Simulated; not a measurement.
# YBRh3: a listed cell, distorted in several ways

How do energy, forces, pressure and gap of YBRh3 change under further strains and shifts, swapped elements, distortions that keep the symmetry? Each case is one self-consistent run.

Program: an electronic-structure code. Level of theory: DFT PBE, scalar-relativistic, plane waves, PAW. These are calculated values, not measurements.

## 1. Starting point

The structure is cubic, space group Pm-3m (No. 221). The conventional cell has a = 4.164 Å, b = 4.164 Å, c = 4.164 Å, α = 90.00°, β = 90.00°, γ = 90.00°. Around Y (site symmetry m-3m) lie 12 Rh at 2.94 Å. Around B (site symmetry m-3m) lie 6 Rh at 2.08 Å. Rh (site symmetry 4/mmm) has 2 B at 2.08 Å as nearest neighbours.

As a file:

```cif
data_structure
_symmetry_space_group_name_H-M 'P 1'
_symmetry_Int_Tables_number 1
_cell_length_a 4.1641
_cell_length_b 4.1641
_cell_length_c 4.1641
_cell_angle_alpha 90.000
_cell_angle_beta 90.000
_cell_angle_gamma 90.000
_cell_volume 72.20
loop_
_atom_site_label
_atom_site_type_symbol
_atom_site_fract_x
_atom_site_fract_y
_atom_site_fract_z
_atom_site_occupancy
Y1 Y 0.00000 0.00000 0.00000 1
B1 B 0.50000 0.50000 0.50000 1
Rh1 Rh 0.00000 0.50000 0.50000 1
Rh2 Rh 0.50000 0.00000 0.50000 1
Rh3 Rh 0.50000 0.50000 0.00000 1
```

The structure comes from the Crystallography Open Database.

## 2. Substitution of an element: Rh → Ag, first probe

What differs from the listed cell: Ag takes all sites of Rh, and lengths are scaled by 1.008 as a first guess of the size; strain xx, yy, zz, yz, xz, xy = +0.0, +0.0, +0.0, +0.0, +0.0, +0.0 %.

input.yaml

```yaml
crystal:
  lattice:
    - [4.1960552082, 0.0, 0.0]
    - [0.0, 4.1960552082, 0.0]
    - [0.0, 0.0, 4.1960552082]
  atoms:
    - { symbol: "Y", position: [0.0, 0.0, 0.0] }
    - { symbol: B, position: [0.5, 0.5, 0.5] }
    - { symbol: Ag, position: [0.0, 0.5, 0.5] }
    - { symbol: Ag, position: [0.5, 0.0, 0.5] }
    - { symbol: Ag, position: [0.5, 0.5, 0.0] }
basis:
  ecutwfc: 420
kpoints:
  mp_grid: { grid: [4, 4, 4] }
hamiltonian:
  xc: pbe
scf:
  occupations: { method: gaussian, width: 0.1 }
output:
  forces: true
  stress: true
  eigenvalues: true
```

The program printed, shortened:

```text
[...]
SCF converged after 6 iterations
Free energy (F): -26774.336614 eV
[...]
E sigma→0 (E₀):  -26774.334532 eV
Entropy (-TS):   -0.004164 eV (-0.833 meV/atom)
Fermi energy:    18.511643 eV
[...]
--- Forces (eV/Å), atoms counted from 1 ---
  atom   1  Y      0.00000000     0.00000000     0.00000000
  atom   2  B      0.00000000    -0.00000000     0.00000000
  atom   3  Ag     0.00000000     0.00000000    -0.00000000
  atom   4  Ag     0.00000000    -0.00000000    -0.00000000
  atom   5  Ag     0.00000000    -0.00000000     0.00000000
[...]
--- Stress (GPa, compression-positive) ---
       32.390797      -0.000000       0.000000
        0.000000      32.390797      -0.000000
        0.000000      -0.000000      32.390797
  P = ⅓ Tr σ = 32.3908 GPa (323.908 kbar)
--- Band table (eV; the first three rows and the last of 10) ---
[...]
```

Wall time 3 s (1 thread of an Arm CPU, shared host); peak memory 0.33 GiB.

## 3. Substitution of an element: Rh → Ag

input.yaml, as its differences from that of step 2:

```diff
@@ -14,3 +14,3 @@
 kpoints:
-  mp_grid: { grid: [4, 4, 4] }
+  mp_grid: { grid: [8, 8, 8] }
 hamiltonian:
```

The program printed, shortened:

```text
Warning: RAYON_NUM_THREADS=1 ignored (pool sized by the plan → 1); use --threads N
[...]
Pseudopotentials: kind: paw
Pseudopotential: Y, paw, valence charge 11, recommended cutoff 420 eV (normal), Y.paw
Pseudopotential: B, paw, valence charge 3, recommended cutoff 420 eV (normal), B.paw
Pseudopotential: Ag, paw, valence charge 19, recommended cutoff 420 eV (normal), Ag.paw
Functional definition: PBE
[...]
Crystal: 5 atoms, lattice volume = 73.879 Å³
Basis set: ecut = 420 eV, 1419 PW (Γ), exchange–correlation on 60×60×60 points (8 copies of the dense FFT grid, shifted against one another)
Bands: 43, of which v1, the nominal top of the filled ones, is band 36 counted from 1 (35 counted from 0)
Symmetry: 48 space group operations
Space group: Pm-3m (ITA 221), of the structure as read, at distance tolerance 4.2e-5 Å
k-points: 35 of 512
[...]
SCF iter   1: F=—  HF=-26774.360218 eV  |F-HF|=—  |Δ(HF+E_count)|=         —  Δρ=5.20e-3  dr2=3.79e-2  ethr=1.77e-3  ⟨swp⟩=5.6  Hψ=4806  notcnv=0  defer=1
[...]
SCF iter   6: F=-26774.354592 eV  HF=-26774.354592 eV  |F-HF|=3.10e-8  |Δ(HF+E_count)|=   8.25e-8  Δρ=1.13e-5  dr2=7.30e-8  ethr=1.41e-10  ⟨swp⟩=7.0  Hψ=7084  notcnv=0
[...]
SCF converged after 6 iterations
Free energy (F): -26774.354592 eV
[...]
E sigma→0 (E₀):  -26774.349180 eV
Entropy (-TS):   -0.010824 eV (-2.165 meV/atom)
Fermi energy:    18.588270 eV
[...]
--- Forces (eV/Å), atoms counted from 1 ---
  atom   1  Y     -0.00000000     0.00000000    -0.00000000
  atom   2  B      0.00000000    -0.00000000     0.00000000
  atom   3  Ag     0.00000000    -0.00000000     0.00000000
  atom   4  Ag     0.00000000    -0.00000000     0.00000000
  atom   5  Ag     0.00000000     0.00000000     0.00000000
[...]
--- Stress (GPa, compression-positive) ---
       32.789547      -0.000000      -0.000000
        0.000000      32.789547       0.000000
       -0.000000       0.000000      32.789547
  P = ⅓ Tr σ = 32.7895 GPa (327.895 kbar)
--- Band table (eV; the first three rows and the last of 35) ---
[...]
```

Run time: 9 s. Hardware: 1 thread of an Arm CPU, shared host; peak memory 0.38 GiB.

## 4. A distortion that keeps the symmetry

The change: strain xx, yy, zz, yz, xz, xy = -2.6, -2.6, -2.6, +0.0, +0.0, +0.0 %.

input.yaml

```yaml
crystal:
  lattice:
    - [4.054375965, 0.0, 0.0]
    - [0.0, 4.054375965, 0.0]
    - [0.0, 0.0, 4.054375965]
  atoms:
    - { symbol: "Y", position: [0.0, 0.0, 0.0] }
    - { symbol: B, position: [0.5, 0.5, 0.5] }
    - { symbol: Rh, position: [0.0, 0.5, 0.5] }
    - { symbol: Rh, position: [0.5, 0.0, 0.5] }
    - { symbol: Rh, position: [0.5, 0.5, 0.0] }
basis:
  ecutwfc: 420
kpoints:
  mp_grid: { grid: [8, 8, 8] }
hamiltonian:
  xc: pbe
scf:
  occupations: { method: gaussian, width: 0.1 }
output:
  forces: true
  stress: true
  eigenvalues: true
  populations: true
```

The program printed, shortened:

```text
Warning: RAYON_NUM_THREADS=1 ignored (pool sized by the plan → 1); use --threads N
[...]
[... 3 set-up lines as earlier in the session ...]
Pseudopotential: Rh, paw, valence charge 17, recommended cutoff 420 eV (normal), Rh.paw
[... 1 set-up line as earlier in the session ...]
[...]
Crystal: 5 atoms, lattice volume = 66.646 Å³
Basis set: ecut = 420 eV, 1309 PW (Γ), exchange–correlation on 60×60×60 points (8 copies of the dense FFT grid, shifted against one another)
Bands: 39, of which v1, the nominal top of the filled ones, is band 33 counted from 1 (32 counted from 0)
[... 1 set-up line as earlier in the session ...]
Space group: Pm-3m (ITA 221), of the structure as read, at distance tolerance 4.1e-5 Å
k-points: 35 of 512
[...]
SCF converged after 6 iterations
Free energy (F): -23216.637164 eV
[...]
E sigma→0 (E₀):  -23216.628217 eV
Entropy (-TS):   -0.017894 eV (-3.579 meV/atom)
Fermi energy:    19.549516 eV
[...]
--- Forces (eV/Å), atoms counted from 1 ---
  atom   1  Y     -0.00000000     0.00000000     0.00000000
  atom   2  B      0.00000000    -0.00000000    -0.00000000
  atom   3  Rh     0.00000000     0.00000000     0.00000000
  atom   4  Rh     0.00000000    -0.00000000     0.00000000
  atom   5  Rh     0.00000000    -0.00000000    -0.00000000
[...]
--- Stress (GPa, compression-positive) ---
       24.579260       0.000000      -0.000000
        0.000000      24.579260       0.000000
        0.000000       0.000000      24.579260
  P = ⅓ Tr σ = 24.5793 GPa (245.793 kbar)
--- Band table (eV; the first three rows and the last of 35) ---
[...]
--- Löwdin populations: 5 sites ---
  site symbol       q [e]
     0      Y     10.7924
     1      B      3.6930
     2     Rh     16.7547
     3     Rh     16.7547
     4     Rh     16.7547
  spilling = 0.003853 (of n_electrons = 65.000000)
```

Run time: 9.4 s. Hardware: 1 thread of an Arm CPU, shared host; peak memory 0.36 GiB.

By site:

```csv
atom,Löwdin electrons
Y1,10.79
B2,3.69
Rh3,16.75
Rh4,16.75
Rh5,16.75
```

The Löwdin counts miss 0.25 of the 65 electrons, which the atomic orbitals do not span, so they are no charges.

## 5. Substitution of an element, cell strained: Rh → Ag, first probe

What differs from the listed cell: Ag takes all sites of Rh, and lengths are scaled by 1.008 as a first guess of the size; strain xx, yy, zz, yz, xz, xy = +3.8, +3.8, +3.8, +0.0, +0.0, +0.0 %.

input.yaml

```yaml
crystal:
  lattice:
    - [4.3562250423, 0.0, 0.0]
    - [0.0, 4.3562250423, 0.0]
    - [0.0, 0.0, 4.3562250423]
  atoms:
    - { symbol: "Y", position: [0.0, 0.0, 0.0] }
    - { symbol: B, position: [0.5, 0.5, 0.5] }
    - { symbol: Ag, position: [0.0, 0.5, 0.5] }
    - { symbol: Ag, position: [0.5, 0.0, 0.5] }
    - { symbol: Ag, position: [0.5, 0.5, 0.0] }
basis:
  ecutwfc: 420
kpoints:
  mp_grid: { grid: [4, 4, 4] }
hamiltonian:
  xc: pbe
scf:
  occupations: { method: gaussian, width: 0.1 }
output:
  forces: true
  stress: true
  eigenvalues: true
```

The program printed, shortened:

```text
Warning: RAYON_NUM_THREADS=1 ignored (pool sized by the plan → 1); use --threads N
[...]
[... 5 set-up lines as earlier in the session ...]
[...]
Crystal: 5 atoms, lattice volume = 82.667 Å³
Basis set: ecut = 420 eV, 1575 PW (Γ), exchange–correlation on 60×60×60 points (8 copies of the dense FFT grid, shifted against one another)
Bands: 43, of which v1, the nominal top of the filled ones, is band 36 counted from 1 (35 counted from 0)
[... 1 set-up line as earlier in the session ...]
Space group: Pm-3m (ITA 221), of the structure as read, at distance tolerance 4.4e-5 Å
k-points: 10 of 64
[...]
SCF iter   1: F=—  HF=-26775.464185 eV  |F-HF|=—  |Δ(HF+E_count)|=         —  Δρ=3.67e-3  dr2=1.42e-2  ethr=1.77e-3  ⟨swp⟩=5.4  Hψ=1351  notcnv=0
[...]
SCF iter   6: F=-26775.465326 eV  HF=-26775.465326 eV  |F-HF|=4.76e-9  |Δ(HF+E_count)|=   3.20e-7  Δρ=9.83e-6  dr2=7.44e-8  ethr=1.41e-10  ⟨swp⟩=4.7  Hψ=1623  notcnv=0
[...]
SCF converged after 6 iterations
Free energy (F): -26775.465326 eV
[...]
E sigma→0 (E₀):  -26775.463273 eV
Entropy (-TS):   -0.004105 eV (-0.821 meV/atom)
Fermi energy:    16.168235 eV
[...]
--- Forces (eV/Å), atoms counted from 1 ---
  atom   1  Y     -0.00000000     0.00000000     0.00000000
  atom   2  B      0.00000000     0.00000000     0.00000000
  atom   3  Ag     0.00000000     0.00000000    -0.00000000
  atom   4  Ag     0.00000000    -0.00000000     0.00000000
  atom   5  Ag     0.00000000    -0.00000000     0.00000000
[...]
--- Stress (GPa, compression-positive) ---
       10.823773      -0.000000       0.000000
        0.000000      10.823773      -0.000000
        0.000000      -0.000000      10.823773
  P = ⅓ Tr σ = 10.8238 GPa (108.238 kbar)
--- Band table (eV; the first three rows and the last of 10) ---
[...]
```

Run time: 3.2 s. Hardware: 1 thread of an Arm CPU, shared host; peak memory 0.33 GiB.

## 6. Substitution of an element, cell strained: Rh → Ag

input.yaml, as its differences from that of step 5:

```diff
@@ -14,3 +14,3 @@
 kpoints:
-  mp_grid: { grid: [4, 4, 4] }
+  mp_grid: { grid: [8, 8, 8] }
 hamiltonian:
```

The program printed, shortened:

```text
Warning: RAYON_NUM_THREADS=1 ignored (pool sized by the plan → 1); use --threads N
[...]
[... 5 set-up lines as earlier in the session ...]
[...]
Crystal: 5 atoms, lattice volume = 82.667 Å³
Basis set: ecut = 420 eV, 1575 PW (Γ), exchange–correlation on 60×60×60 points (8 copies of the dense FFT grid, shifted against one another)
Bands: 43, of which v1, the nominal top of the filled ones, is band 36 counted from 1 (35 counted from 0)
[... 2 set-up lines as earlier in the session ...]
k-points: 35 of 512
[...]
SCF iter   1: F=—  HF=-26775.506130 eV  |F-HF|=—  |Δ(HF+E_count)|=         —  Δρ=3.20e-3  dr2=1.85e-2  ethr=1.77e-3  ⟨swp⟩=5.6  Hψ=4734  notcnv=0
[...]
SCF iter   6: F=-26775.505369 eV  HF=-26775.505369 eV  |F-HF|=2.47e-9  |Δ(HF+E_count)|=   1.30e-7  Δρ=7.26e-6  dr2=3.43e-8  ethr=1.41e-10  ⟨swp⟩=6.9  Hψ=6195  notcnv=0
[...]
SCF converged after 6 iterations
Free energy (F): -26775.505369 eV
[...]
E sigma→0 (E₀):  -26775.500141 eV
Entropy (-TS):   -0.010456 eV (-2.091 meV/atom)
Fermi energy:    16.216993 eV
[...]
--- Forces (eV/Å), atoms counted from 1 ---
  atom   1  Y     -0.00000000     0.00000000    -0.00000000
  atom   2  B      0.00000000    -0.00000000     0.00000000
  atom   3  Ag     0.00000000     0.00000000     0.00000000
  atom   4  Ag     0.00000000    -0.00000000     0.00000000
  atom   5  Ag     0.00000000     0.00000000    -0.00000000
[...]
--- Stress (GPa, compression-positive) ---
       11.224199       0.000000       0.000000
        0.000000      11.224199      -0.000000
        0.000000       0.000000      11.224199
  P = ⅓ Tr σ = 11.2242 GPa (112.242 kbar)
--- Band table (eV; the first three rows and the last of 35) ---
[...]
```

Wall time 9.4 s (1 thread of an Arm CPU, shared host); peak memory 0.39 GiB.

## 7. A distortion that keeps the symmetry

The change: strain xx, yy, zz, yz, xz, xy = +0.4, +0.4, +0.4, +0.0, +0.0, +0.0 %.

input.yaml

```yaml
crystal:
  lattice:
    - [4.182047271, 0.0, 0.0]
    - [0.0, 4.182047271, 0.0]
    - [0.0, 0.0, 4.182047271]
  atoms:
    - { symbol: "Y", position: [0.0, 0.0, 0.0] }
    - { symbol: B, position: [0.5, 0.5, 0.5] }
    - { symbol: Rh, position: [0.0, 0.5, 0.5] }
    - { symbol: Rh, position: [0.5, 0.0, 0.5] }
    - { symbol: Rh, position: [0.5, 0.5, 0.0] }
basis:
  ecutwfc: 420
kpoints:
  mp_grid: { grid: [8, 8, 8] }
hamiltonian:
  xc: pbe
scf:
  occupations: { method: gaussian, width: 0.1 }
output:
  forces: true
  stress: true
  eigenvalues: true
```

The program printed, shortened:

```text
Warning: RAYON_NUM_THREADS=1 ignored (pool sized by the plan → 1); use --threads N
[...]
[... 5 set-up lines as earlier in the session ...]
[...]
Crystal: 5 atoms, lattice volume = 73.142 Å³
Basis set: ecut = 420 eV, 1365 PW (Γ), exchange–correlation on 60×60×60 points (8 copies of the dense FFT grid, shifted against one another)
Bands: 39, of which v1, the nominal top of the filled ones, is band 33 counted from 1 (32 counted from 0)
[... 2 set-up lines as earlier in the session ...]
k-points: 35 of 512
[...]
SCF iter   1: F=—  HF=-23217.147179 eV  |F-HF|=—  |Δ(HF+E_count)|=         —  Δρ=4.57e-3  dr2=1.21e-2  ethr=1.77e-3  ⟨swp⟩=5.4  Hψ=4669  notcnv=0
[...]
SCF iter   6: F=-23217.148414 eV  HF=-23217.148414 eV  |F-HF|=2.99e-9  |Δ(HF+E_count)|=   6.29e-9  Δρ=5.65e-6  dr2=1.31e-8  ethr=1.54e-10  ⟨swp⟩=7.1  Hψ=4905  notcnv=0
[...]
SCF converged after 6 iterations
Free energy (F): -23217.148414 eV
[...]
E sigma→0 (E₀):  -23217.138182 eV
Entropy (-TS):   -0.020463 eV (-4.093 meV/atom)
Fermi energy:    17.419824 eV
[...]
--- Forces (eV/Å), atoms counted from 1 ---
  atom   1  Y     -0.00000000     0.00000000    -0.00000000
  atom   2  B      0.00000000    -0.00000000     0.00000000
  atom   3  Rh     0.00000000     0.00000000     0.00000000
  atom   4  Rh     0.00000000    -0.00000000     0.00000000
  atom   5  Rh    -0.00000000    -0.00000000     0.00000000
[...]
--- Stress (GPa, compression-positive) ---
        2.443347      -0.000000       0.000000
       -0.000000       2.443347       0.000000
        0.000000       0.000000       2.443347
  P = ⅓ Tr σ = 2.4433 GPa (24.433 kbar)
--- Band table (eV; the first three rows and the last of 35) ---
[...]
```

Wall time 7.8 s (1 thread of an Arm CPU, shared host); peak memory 0.38 GiB.

## 8. A distortion that keeps the symmetry

The change: strain xx, yy, zz, yz, xz, xy = -2.3, -2.3, -2.3, +0.0, +0.0, +0.0 %.

input.yaml, as its differences from that of step 7:

```diff
@@ -2,5 +2,5 @@
   lattice:
-    - [4.182047271, 0.0, 0.0]
-    - [0.0, 4.182047271, 0.0]
-    - [0.0, 0.0, 4.182047271]
+    - [4.069908058, 0.0, 0.0]
+    - [0.0, 4.069908058, 0.0]
+    - [0.0, 0.0, 4.069908058]
   atoms:
```

The program printed, shortened:

```text
Warning: RAYON_NUM_THREADS=1 ignored (pool sized by the plan → 1); use --threads N
[...]
[... 5 set-up lines as earlier in the session ...]
[...]
Crystal: 5 atoms, lattice volume = 67.415 Å³
Basis set: ecut = 420 eV, 1357 PW (Γ), exchange–correlation on 60×60×60 points (8 copies of the dense FFT grid, shifted against one another)
Bands: 39, of which v1, the nominal top of the filled ones, is band 33 counted from 1 (32 counted from 0)
[... 2 set-up lines as earlier in the session ...]
k-points: 35 of 512
[...]
SCF iter   1: F=—  HF=-23216.746483 eV  |F-HF|=—  |Δ(HF+E_count)|=         —  Δρ=4.31e-3  dr2=9.89e-3  ethr=1.77e-3  ⟨swp⟩=5.5  Hψ=4814  notcnv=0
[...]
SCF iter   6: F=-23216.747282 eV  HF=-23216.747282 eV  |F-HF|=6.00e-9  |Δ(HF+E_count)|=   5.42e-8  Δρ=5.61e-6  dr2=1.44e-8  ethr=1.54e-10  ⟨swp⟩=7.1  Hψ=5032  notcnv=0
[...]
SCF converged after 6 iterations
Free energy (F): -23216.747282 eV
[...]
E sigma→0 (E₀):  -23216.738196 eV
Entropy (-TS):   -0.018173 eV (-3.635 meV/atom)
Fermi energy:    19.276016 eV
[...]
--- Forces (eV/Å), atoms counted from 1 ---
  atom   1  Y      0.00000000    -0.00000000     0.00000000
  atom   2  B      0.00000000     0.00000000    -0.00000000
  atom   3  Rh     0.00000000     0.00000000    -0.00000000
  atom   4  Rh     0.00000000    -0.00000000    -0.00000000
  atom   5  Rh     0.00000000     0.00000000    -0.00000000
[...]
--- Stress (GPa, compression-positive) ---
       21.357526      -0.000000       0.000000
       -0.000000      21.357526       0.000000
        0.000000       0.000000      21.357526
  P = ⅓ Tr σ = 21.3575 GPa (213.575 kbar)
--- Band table (eV; the first three rows and the last of 35) ---
[...]
```

It took 7.4 s on 1 thread of an Arm CPU, shared host; peak memory 0.37 GiB.

## 9. All points side by side

| step | case | energy (meV/atom) | pressure (GPa) | largest force (eV/Å) | gap on the mesh (eV) |
| --- | --- | --- | --- | --- | --- |
|  | listed cell, run earlier | 0 | 5.0 | 0.00 | 0.00 |
| 3 | substitution of an element: Rh → Ag | n/a | 32.8 | 0.00 | 0.00 |
| 4 | a distortion that keeps the symmetry | +97.7 | 24.6 | 0.00 | 0.00 |
| 6 | substitution of an element, cell strained: Rh → Ag | n/a | 11.2 | 0.00 | 0.00 |
| 7 | a distortion that keeps the symmetry | -4.3 | 2.4 | 0.00 | 0.00 |
| 8 | a distortion that keeps the symmetry | +75.7 | 21.4 | 0.00 | 0.00 |

Energies are counted from the listed cell, with the smearing taken to zero. Other atoms or functionals have another zero of energy (n/a). A gap of 0.00 means none on the mesh at this level.

**Reading.** At the listed geometry the pressure is 5.0 GPa and the largest force 0.00 eV/Å: not this functional's equilibrium. Step 7 lies 4.3 meV/atom under the listed cell, so the listed cell is not the lowest arrangement at this level. The costliest is step 4, at 98 meV/atom. The distorted cells of the listed formula and level show no gap on the mesh.
